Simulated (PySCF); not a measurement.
**From one method to the next for P⁻ (triplet)**

What do other methods print for P⁻ (triplet)?

Program: PySCF 2.14.0. Level of theory: each script names its method and basis. These are calculated values, not measurements.

4 further runs of the same task are left out: 4 that didn't finish.

### Step 1. The atom

P⁻ (triplet): 1 atom, charge -1, spin multiplicity 3.

### Step 2. The base run

Contents of input.py:

```python
from pyscf import gto, scf, cc

mol = gto.M(
    atom='P 0 0 0',
    basis='cc-pcvdz',
    charge=-1,
    spin=2,
    symmetry=True,
    verbose=4,
)
mf = scf.UHF(mol)
mf.kernel()
mycc = cc.CCSD(mf, frozen=5)
mycc.kernel()
mf.dip_moment()
print('orbital energies (hartree):', [e[max(0, n-3):n+3].round(4) for e, n in zip(mf.mo_energy, mol.nelec)])
```

Started as:

```sh
$ OMP_NUM_THREADS=1 python input.py
```

Its log is not repeated here.

Base result: E(SCF) = -340.665192 Eh, 8 cycles, E(CCSD) − E(SCF) = -0.09873 Eh, ⟨S²⟩ = 2.000.

The triplet is typed in the script; nothing here shows that it is the ground state.

### Step 3. Tpssh (UKS)

Run 1 changes functional: none (Hartree–Fock) → tpssh; SCF type: UHF → UKS; step after the SCF: ccsd → analyze.

Contents of input.py:

```python
from pyscf import gto, dft

mol = gto.M(
    atom='P 0 0 0',
    basis='cc-pcvdz',
    charge=-1,
    spin=2,
    symmetry=True,
    verbose=4,
)
mf = dft.UKS(mol, xc='tpssh')
mf.kernel()
mf.analyze()
print('orbital energies (hartree):', [e[max(0, n-3):n+3].round(4) for e, n in zip(mf.mo_energy, mol.nelec)])
```

Started as:

```sh
$ OMP_NUM_THREADS=1 python input.py
```

Log:

```text
[lines on the frontier levels of each cycle are left out]
PySCF version 2.14.0

[INPUT] verbose = 4
[INPUT] num. atoms = 1
[INPUT] num. electrons = 16
[INPUT] charge = -1
[INPUT] spin (= nelec alpha-beta = 2S) = 2
[INPUT] symmetry True subgroup None
[INPUT] Mole.unit = angstrom
[INPUT] Symbol           X                Y                Z      unit          X                Y                Z       unit  Magmom
[INPUT]  1 P      0.000000000000   0.000000000000   0.000000000000 AA    0.000000000000   0.000000000000   0.000000000000 Bohr   0.0

nuclear repulsion = 0
point group symmetry = SO3
symmetry origin: [0. 0. 0.]
symmetry axis x: [1. 0. 0.]
symmetry axis y: [0. 1. 0.]
symmetry axis z: [0. 0. 1.]
num. orbitals of irrep s+0 = 5
num. orbitals of irrep p-1 = 4
num. orbitals of irrep p+0 = 4
num. orbitals of irrep p+1 = 4
num. orbitals of irrep d-2 = 2
num. orbitals of irrep d-1 = 2
num. orbitals of irrep d+0 = 2
num. orbitals of irrep d+1 = 2
num. orbitals of irrep d+2 = 2
number of shells = 8
number of NR pGTOs = 50
number of NR cGTOs = 27
basis = cc-pcvdz
ecp = {}

******** <class 'pyscf.dft.uks_symm.SymAdaptedUKS'> ********
method = SymAdaptedUKS
initial guess = minao
damping factor = 0
level_shift factor = 0
DIIS = <class 'pyscf.scf.diis.CDIIS'>
diis_start_cycle = 1
diis_space = 8
diis_damp = 0
SCF conv_tol = 1e-09
SCF conv_tol_grad = None
SCF max_cycles = 50
direct_scf = True
direct_scf_tol = 1e-13
number electrons alpha = 9  beta = 7
XC library pyscf.dft.libxc version 7.0.0
    S. Lehtola, C. Steigemann, M. J.T. Oliveira, and M. A.L. Marques.,  SoftwareX 7, 1–5 (2018)
XC functionals = tpssh
    V. N. Staroverov, G. E. Scuseria, J. Tao, and J. P. Perdew.,  J. Chem. Phys. 119, 12129 (2003)
radial grids:
    Treutler-Ahlrichs [JCP 102, 346 (1995); DOI:10.1063/1.469408] (M4) radial grids

becke partition: Becke, JCP 88, 2547 (1988); DOI:10.1063/1.454033
pruning grids: <function nwchem_prune>
grids dens level: 3
symmetrized grids: True
atomic radii adjust function: <function treutler_atomic_radii_adjust>
small_rho_cutoff = 0
Freeze 0 electrons in irreps []
    16 free electrons in irreps s+0 p-1 p+0 p+1 d-2 d-1 d+0 d+1 d+2
Set gradient conv threshold to 3.16228e-05
tot grids = 19184
init E= -341.155886511692

cycle= 1 E= -341.254406515332  delta_E= -0.0985  |g|= 0.158  |ddm|= 0.774
cycle= 2 E= -341.269869057733  delta_E= -0.0155  |g|= 0.114  |ddm|= 0.521
cycle= 3 E= -341.277482687001  delta_E= -0.00761  |g|= 0.0152  |ddm|= 0.185
cycle= 4 E= -341.277509451457  delta_E= -2.68e-05  |g|= 0.000553  |ddm|= 0.00903
cycle= 5 E= -341.277509693559  delta_E= -2.42e-07  |g|= 7.9e-05  |ddm|= 0.00118
cycle= 6 E= -341.277509703495  delta_E= -9.94e-09  |g|= 4.82e-06  |ddm|= 0.00031
cycle= 7 E= -341.277509703531  delta_E= -3.68e-11  |g|= 1.95e-07  |ddm|= 1.98e-05
Extra cycle  E= -341.277509703531  delta_E=    0  |g|= 3.64e-08  |ddm|= 5.74e-07
converged SCF energy = -341.277509703531  <S^2> = 2.0002367  2S+1 = 3.0001578
**** SCF Summaries ****
Total Energy =                        -341.277509703531450
Nuclear Repulsion Energy =               0.000000000000000
One-electron Energy =                 -476.610369350157669
Two-electron Energy =                  135.332859646626218
Two-electron Coulomb Energy =          158.778288218989388
DFT Exchange-Correlation Energy =      -23.445428572363177
TODO: total wave-function symmetry for SO3
alpha occupancy for each irrep:    s+0  p-1  p+0  p+1  d-2  d-1  d+0  d+1  d+2
                                     3    0    0    0    0    0    0    0    0
beta  occupancy for each irrep:    s+0  p-1  p+0  p+1  d-2  d-1  d+0  d+1  d+2
                                     3    0    0    0    0    0    0    0    0
**** MO energy ****
alpha MO #1 (s+0 #1), energy= -76.6160632857895 occ= 1
alpha MO #2 (s+0 #2), energy= -6.16991847170655 occ= 1
alpha MO #3 (p+0 #1), energy= -4.32439256555462 occ= 1
alpha MO #4 (p+1 #1), energy= -4.32439256555462 occ= 1
alpha MO #5 (p-1 #1), energy= -4.30957914089447 occ= 1
alpha MO #6 (s+0 #3), energy= -0.242739876774234 occ= 1
alpha MO #7 (p+0 #2), energy= 0.0522527499717462 occ= 1
alpha MO #8 (p+1 #2), energy= 0.0522527499717427 occ= 1
alpha MO #9 (p-1 #2), energy= 0.0931655359648502 occ= 1
alpha MO #10 (s+0 #4), energy= 0.613915313624128 occ= 0
alpha MO #11 (p+0 #3), energy= 0.67672773723799 occ= 0
alpha MO #12 (p+1 #3), energy= 0.676727737237988 occ= 0
alpha MO #13 (p-1 #3), energy= 0.70575353958068 occ= 0
alpha MO #14 (d+1 #1), energy= 0.714855625915543 occ= 0
alpha MO #15 (d+0 #1), energy= 0.726363212859176 occ= 0
alpha MO #16 (d-2 #1), energy= 0.748920609481264 occ= 0
alpha MO #17 (d-1 #1), energy= 0.748920609481264 occ= 0
alpha MO #18 (d+2 #1), energy= 0.749378160868535 occ= 0
alpha MO #19 (p+0 #4), energy= 8.22052419842451 occ= 0
alpha MO #20 (p+1 #4), energy= 8.22052419842452 occ= 0
alpha MO #21 (p-1 #4), energy= 8.24118802150373 occ= 0
alpha MO #22 (d+1 #2), energy= 11.6173795355679 occ= 0
alpha MO #23 (d+0 #2), energy= 11.620590167693 occ= 0
alpha MO #24 (d-2 #2), energy= 11.6270104086102 occ= 0
alpha MO #25 (d-1 #2), energy= 11.6270104086102 occ= 0
alpha MO #26 (d+2 #2), energy= 11.6270116579 occ= 0
alpha MO #27 (s+0 #5), energy= 13.1396274500244 occ= 0
beta  MO #1 (s+0 #1), energy= -76.6087496085074 occ= 1
beta  MO #2 (s+0 #2), energy= -6.16301639826604 occ= 1
beta  MO #3 (p+0 #1), energy= -4.31075242302491 occ= 1
beta  MO #4 (p+1 #1), energy= -4.3107524230249 occ= 1
beta  MO #5 (p-1 #1), energy= -4.30537980918487 occ= 1
beta  MO #6 (s+0 #3), energy= -0.165220787474128 occ= 1
beta  MO #7 (p-1 #2), energy= 0.116833297275003 occ= 1
beta  MO #8 (p+0 #2), energy= 0.164374968873879 occ= 0
beta  MO #9 (p+1 #2), energy= 0.164374968873879 occ= 0
beta  MO #10 (s+0 #4), energy= 0.656393263252792 occ= 0
beta  MO #11 (p+0 #3), energy= 0.729522991542707 occ= 0
beta  MO #12 (p+1 #3), energy= 0.729522991542703 occ= 0
beta  MO #13 (p-1 #3), energy= 0.730271358956992 occ= 0
beta  MO #14 (d-2 #1), energy= 0.8098509390206 occ= 0
beta  MO #15 (d-1 #1), energy= 0.809850939020602 occ= 0
beta  MO #16 (d+2 #1), energy= 0.812576899343259 occ= 0
beta  MO #17 (d+0 #1), energy= 0.814377533980174 occ= 0
beta  MO #18 (d+1 #1), energy= 0.815277803237931 occ= 0
beta  MO #19 (p+0 #4), energy= 8.24253982171575 occ= 0
beta  MO #20 (p+1 #4), energy= 8.24253982171579 occ= 0
beta  MO #21 (p-1 #4), energy= 8.249858406835 occ= 0
beta  MO #22 (d+1 #2), energy= 11.6267213030647 occ= 0
beta  MO #23 (d+0 #2), energy= 11.6288955835445 occ= 0
beta  MO #24 (d-2 #2), energy= 11.6332199426412 occ= 0
beta  MO #25 (d-1 #2), energy= 11.6332199426412 occ= 0
beta  MO #26 (d+2 #2), energy= 11.6332442339159 occ= 0
beta  MO #27 (s+0 #5), energy= 13.1574914767098 occ= 0
 ** Mulliken pop alpha/beta on meta-lowdin orthogonal AOs **
 ** Mulliken pop       alpha | beta **
pop of  0 P 1s        0.99999 | 0.99999
pop of  0 P 2s        0.99985 | 0.99989
pop of  0 P 3s        0.99933 | 0.99878
pop of  0 P 4s        0.00072 | 0.00122
pop of  0 P 5s        0.00011 | 0.00012
pop of  0 P 2px       0.99995 | 0.99986
pop of  0 P 2py       0.99995 | 0.99996
pop of  0 P 2pz       0.99995 | 0.99986
pop of  0 P 3px       0.99264 | 0.00011
pop of  0 P 3py       0.98872 | 0.98606
pop of  0 P 3pz       0.99264 | 0.00011
pop of  0 P 4px       0.00537 | 0.00002
pop of  0 P 4py       0.00826 | 0.01025
pop of  0 P 4pz       0.00537 | 0.00002
pop of  0 P 5px       0.00204 | 0.00001
pop of  0 P 5py       0.00306 | 0.00373
pop of  0 P 5pz       0.00204 | 0.00001
pop of  0 P 3dxy      0.00000 | 0.00000
pop of  0 P 3dyz      0.00000 | 0.00000
pop of  0 P 3dz^2     0.00000 | 0.00000
pop of  0 P 3dxz      0.00000 | 0.00000
pop of  0 P 3dx2-y2    0.00000 | 0.00000
pop of  0 P 4dxy      0.00000 | 0.00000
pop of  0 P 4dyz      0.00000 | 0.00000
pop of  0 P 4dz^2     0.00000 | 0.00000
pop of  0 P 4dxz      0.00000 | 0.00000
pop of  0 P 4dx2-y2    0.00000 | 0.00000
In total             9.00000 | 7.00000
 ** Mulliken atomic charges   ( Nelec_alpha | Nelec_beta ) **
charge of  0P =     -1.00000  (     9.00000      7.00000 )

WARN: System has nonzero charge -1; the dipole moment is origin-dependent.
Location of origin: [0. 0. 0.]

Dipole moment(X, Y, Z, Debye):  0.00000,  0.00000,  0.00000
orbital energies (hartree): [array([0.0523, 0.0523, 0.0932, 0.6139, 0.6767, 0.6767]), array([-4.3054, -0.1652,  0.1168,  0.1644,  0.1644,  0.6564])]
```

Wall time 1.5 s (1 thread of Arm Neoverse V2, shared host); peak memory 0.14 GiB.

Result: E(SCF) = -341.277510 Eh, 7 cycles, ⟨S²⟩ = 2.000.

### Step 4. Pw6b95 (UKS)

Run 2 changes functional: none (Hartree–Fock) → pw6b95; SCF type: UHF → UKS; step after the SCF: ccsd → analyze.

Contents of input.py:

```python
from pyscf import gto, dft

mol = gto.M(
    atom='P 0 0 0',
    basis='cc-pcvdz',
    charge=-1,
    spin=2,
    symmetry=True,
    verbose=4,
)
mf = dft.UKS(mol, xc='pw6b95')
mf.kernel()
mf.analyze()
print('orbital energies (hartree):', [e[max(0, n-3):n+3].round(4) for e, n in zip(mf.mo_energy, mol.nelec)])
```

Started as:

```sh
$ OMP_NUM_THREADS=1 python input.py
```

Log:

```text
[lines on the frontier levels of each cycle are left out]
[... 50 set-up lines left out, the same as in an earlier log ...]
XC functionals = pw6b95
    Y. Zhao and D. G. Truhlar.,  J. Phys. Chem. A 109, 5656 (2005)
[... 13 set-up lines left out, the same as in an earlier log ...]
init E= -341.400254434829

cycle= 1 E= -341.526944987526  delta_E= -0.127  |g|= 0.149  |ddm|= 0.777
cycle= 2 E= -341.541340379861  delta_E= -0.0144  |g|= 0.101  |ddm|= 0.47
cycle= 3 E= -341.546948213033  delta_E= -0.00561  |g|= 0.0109  |ddm|= 0.155
cycle= 4 E= -341.54697366973  delta_E= -2.55e-05  |g|= 0.000488  |ddm|= 0.0102
cycle= 5 E= -341.546974018124  delta_E= -3.48e-07  |g|= 0.00011  |ddm|= 0.00138
cycle= 6 E= -341.546974039149  delta_E= -2.1e-08  |g|= 7.75e-06  |ddm|= 0.000434
cycle= 7 E= -341.546974039252  delta_E= -1.03e-10  |g|= 3.16e-07  |ddm|= 3.34e-05
Extra cycle  E= -341.546974039252  delta_E=    0  |g|= 9.68e-08  |ddm|= 9.15e-07
converged SCF energy = -341.546974039252  <S^2> = 2.0003514  2S+1 = 3.0002343
**** SCF Summaries ****
Total Energy =                        -341.546974039252177
Nuclear Repulsion Energy =               0.000000000000000
One-electron Energy =                 -476.861753739546089
Two-electron Energy =                  135.314779700293911
Two-electron Coulomb Energy =          159.053344018681571
DFT Exchange-Correlation Energy =      -23.738564318387660
TODO: total wave-function symmetry for SO3
alpha occupancy for each irrep:    s+0  p-1  p+0  p+1  d-2  d-1  d+0  d+1  d+2
                                     3    0    0    0    0    0    0    0    0
beta  occupancy for each irrep:    s+0  p-1  p+0  p+1  d-2  d-1  d+0  d+1  d+2
                                     3    0    0    0    0    0    0    0    0
**** MO energy ****
alpha MO #1 (s+0 #1), energy= -77.0877289579361 occ= 1
alpha MO #2 (s+0 #2), energy= -6.32142456932204 occ= 1
alpha MO #3 (p+0 #1), energy= -4.46182157469415 occ= 1
alpha MO #4 (p+1 #1), energy= -4.46182157469415 occ= 1
alpha MO #5 (p-1 #1), energy= -4.44737579931595 occ= 1
alpha MO #6 (s+0 #3), energy= -0.271824022830142 occ= 1
alpha MO #7 (p+0 #2), energy= 0.0373903679339591 occ= 1
alpha MO #8 (p+1 #2), energy= 0.0373903679339591 occ= 1
alpha MO #9 (p-1 #2), energy= 0.0747949021265697 occ= 1
alpha MO #10 (s+0 #4), energy= 0.627362945599524 occ= 0
alpha MO #11 (p+0 #3), energy= 0.692564688293728 occ= 0
alpha MO #12 (p+1 #3), energy= 0.692564688293722 occ= 0
alpha MO #13 (p-1 #3), energy= 0.721130677494512 occ= 0
alpha MO #14 (d+1 #1), energy= 0.740599199362447 occ= 0
alpha MO #15 (d+0 #1), energy= 0.750988532088116 occ= 0
alpha MO #16 (d-2 #1), energy= 0.77143784799416 occ= 0
alpha MO #17 (d-1 #1), energy= 0.77143784799416 occ= 0
alpha MO #18 (d+2 #1), energy= 0.771767029042583 occ= 0
alpha MO #19 (p+0 #4), energy= 8.28387814716789 occ= 0
alpha MO #20 (p+1 #4), energy= 8.28387814716791 occ= 0
alpha MO #21 (p-1 #4), energy= 8.30319798497469 occ= 0
alpha MO #22 (d+1 #2), energy= 11.6975236608623 occ= 0
alpha MO #23 (d+0 #2), energy= 11.7006935755707 occ= 0
alpha MO #24 (d-2 #2), energy= 11.7070312354116 occ= 0
alpha MO #25 (d-1 #2), energy= 11.7070312354116 occ= 0
alpha MO #26 (d+2 #2), energy= 11.7070335734859 occ= 0
alpha MO #27 (s+0 #5), energy= 13.2084992150122 occ= 0
beta  MO #1 (s+0 #1), energy= -77.0799313346165 occ= 1
beta  MO #2 (s+0 #2), energy= -6.31435401260672 occ= 1
beta  MO #3 (p+0 #1), energy= -4.44624332099773 occ= 1
beta  MO #4 (p+1 #1), energy= -4.44624332099773 occ= 1
beta  MO #5 (p-1 #1), energy= -4.44296510122657 occ= 1
beta  MO #6 (s+0 #3), energy= -0.19503930966224 occ= 1
beta  MO #7 (p-1 #2), energy= 0.10255221240101 occ= 1
beta  MO #8 (p+0 #2), energy= 0.183723291966043 occ= 0
beta  MO #9 (p+1 #2), energy= 0.183723291966041 occ= 0
beta  MO #10 (s+0 #4), energy= 0.659314072171167 occ= 0
beta  MO #11 (p-1 #3), energy= 0.738426162833567 occ= 0
beta  MO #12 (p+0 #3), energy= 0.739809521016583 occ= 0
beta  MO #13 (p+1 #3), energy= 0.739809521016581 occ= 0
beta  MO #14 (d-2 #1), energy= 0.825278819942236 occ= 0
beta  MO #15 (d-1 #1), energy= 0.825278819942237 occ= 0
beta  MO #16 (d+2 #1), energy= 0.826240920198919 occ= 0
beta  MO #17 (d+0 #1), energy= 0.827348871241544 occ= 0
beta  MO #18 (d+1 #1), energy= 0.827902776294104 occ= 0
beta  MO #19 (p+0 #4), energy= 8.31019464317478 occ= 0
beta  MO #20 (p+1 #4), energy= 8.31019464317478 occ= 0
beta  MO #21 (p-1 #4), energy= 8.31230166401143 occ= 0
beta  MO #22 (d+1 #2), energy= 11.7055302519442 occ= 0
beta  MO #23 (d+0 #2), energy= 11.7076546528555 occ= 0
beta  MO #24 (d-2 #2), energy= 11.7118868807173 occ= 0
beta  MO #25 (d-1 #2), energy= 11.7118868807173 occ= 0
beta  MO #26 (d+2 #2), energy= 11.7119035924465 occ= 0
beta  MO #27 (s+0 #5), energy= 13.2264559198178 occ= 0
 ** Mulliken pop alpha/beta on meta-lowdin orthogonal AOs **
 ** Mulliken pop       alpha | beta **
pop of  0 P 1s        0.99999 | 0.99999
pop of  0 P 2s        0.99983 | 0.99985
pop of  0 P 3s        0.99963 | 0.99934
pop of  0 P 4s        0.00046 | 0.00072
pop of  0 P 5s        0.00010 | 0.00010
pop of  0 P 2px       0.99996 | 0.99987
pop of  0 P 2py       0.99997 | 0.99997
pop of  0 P 2pz       0.99996 | 0.99987
pop of  0 P 3px       0.99326 | 0.00010
pop of  0 P 3py       0.99038 | 0.98669
pop of  0 P 3pz       0.99326 | 0.00010
pop of  0 P 4px       0.00491 | 0.00002
pop of  0 P 4py       0.00704 | 0.00979
pop of  0 P 4pz       0.00491 | 0.00002
pop of  0 P 5px       0.00186 | 0.00000
pop of  0 P 5py       0.00262 | 0.00355
pop of  0 P 5pz       0.00186 | 0.00000
pop of  0 P 3dxy      0.00000 | 0.00000
pop of  0 P 3dyz      0.00000 | 0.00000
pop of  0 P 3dz^2     0.00000 | 0.00000
pop of  0 P 3dxz      0.00000 | 0.00000
pop of  0 P 3dx2-y2    0.00000 | 0.00000
pop of  0 P 4dxy      0.00000 | 0.00000
pop of  0 P 4dyz      0.00000 | 0.00000
pop of  0 P 4dz^2     0.00000 | 0.00000
pop of  0 P 4dxz      0.00000 | 0.00000
pop of  0 P 4dx2-y2    0.00000 | 0.00000
In total             9.00000 | 7.00000
 ** Mulliken atomic charges   ( Nelec_alpha | Nelec_beta ) **
charge of  0P =     -1.00000  (     9.00000      7.00000 )

WARN: System has nonzero charge -1; the dipole moment is origin-dependent.
Location of origin: [0. 0. 0.]

Dipole moment(X, Y, Z, Debye):  0.00000,  0.00000,  0.00000
orbital energies (hartree): [array([0.0374, 0.0374, 0.0748, 0.6274, 0.6926, 0.6926]), array([-4.443 , -0.195 ,  0.1026,  0.1837,  0.1837,  0.6593])]
```

It took 1.3 s on 1 thread of Arm Neoverse V2, shared host.

Result: E(SCF) = -341.546974 Eh, 7 cycles, ⟨S²⟩ = 2.000.

[end of part 1 of 2]
